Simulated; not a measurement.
**GaCO (doublet): inputs that go wrong**

2 inputs are run for GaCO (doublet) as typed; the log has to tell whether the result can be used and what must change.

The runs use an electronic-structure code, Gaussian basis; the settings change from run to run.

25 further runs of the same task are left out: 4 for a known fault of the program, 8 that didn't finish, 13 set aside as unsound or not needed. Runs told in other sessions of the task aren't counted.

### Step 1. The geometry

The geometry is a PBE0/def2-TZVP stationary point (not a proven minimum). No spin-orbit coupling is included. The filled d shell of Ga may be among the frozen orbitals whatever the setting's name suggests.

3 atoms, charge 0, spin multiplicity 2.

Atoms are counted from 1 here; the program's logs count them from 0.

Bond lengths: Ga1–C2 2.188 Å, C2–O3 1.145 Å. Angles: Ga1–C2–O3 180.0°.

### Step 2. Try 1

The input, in.yaml:

```yaml
crystal:
  periodic: [false, false, false]
  atoms:
    - {symbol: Ga, position_ang: [0.000000, 0.000000, 1.840547]}
    - {symbol: C, position_ang: [0.000000, 0.000000, -0.347787]}
    - {symbol: O, position_ang: [0.000000, 0.000000, -1.492760]}
basis:
  gaussian: {orbitals: STO-3G}
magnetization: {spin_polarized: false, initial_magnetization: 1}
correlation: {method: fic_nevpt4_sd, electrons: outside_noble_gas, active_space: {window: {electrons: 3, orbitals: 2}, states: [{multiplicity: 2, weights: [1, 1, 1]}], root: 2}}
```

Started as:

```console
dft run in.yaml --threads 1 --pin off --events-out ev --progress --plain --max-ram 2393MiB
```

What it wrote:

```text
Functional definition: HF
  name "HF"
  cite "Fock, Z. Phys. 61, 126 (1930) doi:10.1007/BF01340294"
  parent pbe
  exchange = exact_x
  correlation = 0
383 factors; integrals over basis functions are off by at most 4.8e-8 eV
mean field evaluation 1: about -54746.9234 eV, gradient 2.2e1 eV
mean field evaluation 2: about -54746.9550 eV, gradient 2.2e1 eV
mean field evaluation 4: about -54748.6542 eV, gradient 2.9e0 eV
mean field evaluation 8: about -54749.2437 eV, gradient 2.1e0 eV
mean field evaluation 16: about -54753.1891 eV, gradient 3.6e-2 eV
mean field evaluation 32: about -54753.2982 eV, gradient 8.7e-4 eV
mean field evaluation 64: about -54753.2993 eV, gradient 1.3e-1 eV
mean field evaluation 96: about -54749.2140 eV, gradient 2.1e0 eV
mean field evaluation 128: about -54748.9914 eV, gradient 7.1e0 eV
mean field evaluation 160: about -54749.5564 eV, gradient 2.1e-3 eV
mean field evaluation 192: about -54749.4941 eV, gradient 7.6e-1 eV
mean field -54753.29820907 eV, -2012.1465960648 hartree, gradient 8.2e-7 eV, S^2 0.750000; 15 other end points of the search recorded, 0 dependent functions left out
reference -54753.29820907 eV, -2012.1465960648 hartree; 23, 22 occupied and 5, 6 virtual orbitals, 383 factors
Error: 3 states are sought, and the space of determinants holds 2 states of this symmetry and spin
```

Wall time 3.5 s (1 thread of Intel Xeon Platinum 8259CL at 2.50GHz, shared host).

Diagnosis: The run stopped with an error. It says: «3 states are sought, and the space of determinants holds 2 states of this symmetry and spin». Cure: ask for fewer states or enlarge the space.

### Step 3. Try 2

The input, in.yaml:

```yaml
crystal:
  periodic: [false, false, false]
  atoms:
    - {symbol: Ga, position_ang: [0.000000, 0.000000, 1.840547]}
    - {symbol: C, position_ang: [0.000000, 0.000000, -0.347787]}
    - {symbol: O, position_ang: [0.000000, 0.000000, -1.492760]}
basis:
  gaussian: {orbitals: def2-TZVPP}
magnetization: {spin_polarized: false, initial_magnetization: 1}
correlation: {method: ccsdtq, electrons: all}
```

Launched as before.

What it wrote:

```text
Functional definition: HF
  name "HF"
  cite "Fock, Z. Phys. 61, 126 (1930) doi:10.1007/BF01340294"
  parent pbe
  exchange = exact_x
  correlation = 0
1296 factors; integrals over basis functions are off by at most 2.2e-7 eV
mean field evaluation 1: about -55400.1081 eV, gradient 2.8e1 eV
mean field evaluation 2: about -55400.1112 eV, gradient 2.8e1 eV
mean field evaluation 4: about -55402.0709 eV, gradient 3.1e0 eV
mean field evaluation 8: about -55402.1302 eV, gradient 3.3e-1 eV
mean field evaluation 16: about -55402.1335 eV, gradient 2.1e-6 eV
mean field evaluation 32: about -55393.0887 eV, gradient 1.3e-1 eV
mean field evaluation 64: about -55402.1310 eV, gradient 2.5e-1 eV
mean field evaluation 96: about -55399.1115 eV, gradient 5.6e0 eV
mean field evaluation 128: about -55388.7905 eV, gradient 2.4e1 eV
mean field evaluation 160: about -55392.9690 eV, gradient 4.2e1 eV
mean field evaluation 192: about -55392.3263 eV, gradient 6.5e0 eV
mean field evaluation 224: about -55398.9833 eV, gradient 8.5e-1 eV
mean field -55402.13347671 eV, -2035.9908523542 hartree, gradient 2.1e-6 eV, S^2 0.750000; 7 other end points of the search recorded, 0 dependent functions left out
mean field evaluation 256: about -55402.1714 eV, gradient 6.8e-1 eV
determinant -55402.13347671 eV, -2035.9908523542 hartree, with singles and doubles -55421.92650881 eV, -2036.7182328677 hartree
determinant -55398.97823311 eV, -2035.8748992905 hartree, with singles and doubles -55419.08472301 eV, -2036.6137991660 hartree
determinant -55398.73838849 eV, -2035.8660851635 hartree, with singles and doubles -55418.66253174 eV, -2036.5982839229 hartree
determinant -55393.08922880 eV, -2035.6584823741 hartree, with singles and doubles -55413.30022378 eV, -2036.4012227401 hartree
Error: SIGTERM received: run cancelled behind 279 evaluations of the mean field
```

It took 81 s on 1 thread of Intel Xeon Platinum 8259CL at 2.50GHz, shared host.

**Diagnosis.** The run was cut at its time limit. The job is too large for the time given. Cure: a smaller basis or space, or a lower level; a longer limit helps only where the log shows it near its end.

### Step 4. How the runs ended

| try | level | ended | cause | time |
| --- | --- | --- | --- | --- |
| 1 | NEVPT4(SD)(3,2)/STO-3G | stopped by an error | 3 states are sought, and the space of determinants holds 2 states of this symmetry and spin | 3.5 s |
| 2 | CCSDTQ on ROHF/def2-TZVPP | cut at its time limit | the job is too large for the time given | 81 s |

1 stopped by an error, 1 cut at its time limit.
